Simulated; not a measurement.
# TbSnSe: from a guess to a relaxed structure

Where does this trial cell of TbSnSe go when cell and atoms are let free?

Computed with an electronic-structure code (DFT PBE, scalar-relativistic, plane waves, PAW; 4f electrons in the core of a trivalent norm-conserving potential, unless a step's input says otherwise).

### Step 1. The starting structure

Symmetry: P-6m2, No. 187, hexagonal system. The conventional cell has a = 4.937 Å, b = 4.937 Å, c = 3.959 Å, α = 90.00°, β = 90.00°, γ = 120.00°. Around Tb (site symmetry -6m2) lie 6 Se at 3.47 Å and 6 Sn at 3.47 Å and 2 Tb at 3.96 Å. Se (site symmetry -6m2) is surrounded by 3 Sn at 2.85 Å and 6 Tb at 3.47 Å.

Structure file:

```cif
data_structure
_symmetry_space_group_name_H-M 'P 1'
_symmetry_Int_Tables_number 1
_cell_length_a 4.9368
_cell_length_b 4.9368
_cell_length_c 3.9591
_cell_angle_alpha 90.000
_cell_angle_beta 90.000
_cell_angle_gamma 120.000
_cell_volume 83.56
loop_
_atom_site_label
_atom_site_type_symbol
_atom_site_fract_x
_atom_site_fract_y
_atom_site_fract_z
_atom_site_occupancy
Tb1 Tb 0.66667 0.33333 0.00000 1
Sn1 Sn 0.00000 0.00000 0.50000 1
Se1 Se 0.33333 0.66667 0.50000 1
```

The cell is invented: species swapped into a database cell of HoAlGa (P-6m2, No. 187), with Tb on the Ho sites, Sn on the Al sites and Se on the Ga sites. Its size is a rough estimate.

### Step 2. Probe: one point on a coarse mesh

File input.yaml:

```yaml
crystal:
  lattice:
    - [4.93682652, 0.0, 0.0]
    - [-2.46841326, 4.27541718, 0.0]
    - [0.0, 0.0, 3.95906826]
  atoms:
    - { symbol: Tb, position: [0.66666667, 0.33333333, 0.0] }
    - { symbol: Sn, position: [0.0, 0.0, 0.5] }
    - { symbol: Se, position: [0.33333333, 0.66666667, 0.5] }
basis:
  ecutwfc: 690
kpoints:
  mp_grid: { grid: [6, 6, 4] }
hamiltonian:
  xc: pbe
  pseudopotentials:
    kind: paw
    paw: { Tb: "pseudopotentials/pbe/nc/lanthanide_3plus/Tb.nc.paw" }
scf:
  occupations: { method: gaussian, width: 0.1 }
  lower_state_search: "off"
output:
  forces: true
  stress: true
  eigenvalues: true
```

On the command line:

```console
> dft run input.yaml --threads 1 --pin off --max-ram 2560MiB --backend cpu --events-out ev --progress --plain --runs-dir out
```

What it wrote, shortened:

```text
Warning: RAYON_NUM_THREADS=1 ignored (pool sized by the plan → 1); use --threads N
Tb: read from a norm-conserving record beside PAW files; such a site has no one-centre terms, and under a hybrid no exact exchange with its core (scaled_semilocal), whatever hamiltonian.pseudopotentials.frozen_core_exchange says
[...]
Pseudopotentials: kind: paw
Pseudopotential: Tb, nc, valence charge 11, recommended cutoff 680.284656 eV (normal), <dir>
Pseudopotential: Sn, paw, valence charge 14, recommended cutoff 420 eV (normal), Sn.paw
Pseudopotential: Se, paw, valence charge 16, recommended cutoff 420 eV (normal), Se.paw
Functional definition: PBE
[...]
Crystal: 3 atoms, lattice volume = 83.564 Å³
[...]
SCF iter   9: F=-12655.163787 eV  HF=-12655.163787 eV  |F-HF|=2.18e-8  |Δ(HF+E_count)|=   7.45e-8  Δρ=4.88e-6  dr2=2.97e-8  ethr=2.44e-10  ⟨swp⟩=8.7  Hψ=2700  notcnv=0
[...]
SCF converged after 9 iterations
Free energy (F): -12655.163787 eV
[...]
E sigma→0 (E₀):  -12655.155011 eV
Entropy (-TS):   -0.017554 eV (-5.851 meV/atom)
Fermi energy:    10.685504 eV
[...]
--- Forces (eV/Å), atoms counted from 1 ---
  atom   1  Tb    -0.00000000     0.00000000     0.00000000
  atom   2  Sn     0.00000000     0.00000000     0.00000000
  atom   3  Se    -0.00000000    -0.00000000    -0.00000000
[...]
--- Stress (GPa, compression-positive) ---
       -0.985400      -0.000000      -0.000000
        0.000000      -0.985400       0.000000
       -0.000000       0.000000      -6.842632
  P = ⅓ Tr σ = -2.9378 GPa (-29.378 kbar)
--- Band table (eV; the first three rows and the last of 21) ---
[... band rows left out ...]
[...]
```

It took 8.2 s on 1 thread of Arm Neoverse V1, shared host; peak memory 0.37 GiB.

The probe gives pressure -2.9 GPa, largest force 0.00 eV/Å, gap on this mesh none (metal). The relaxation goes to the converged mesh at once.

[end of part 1 of 3]
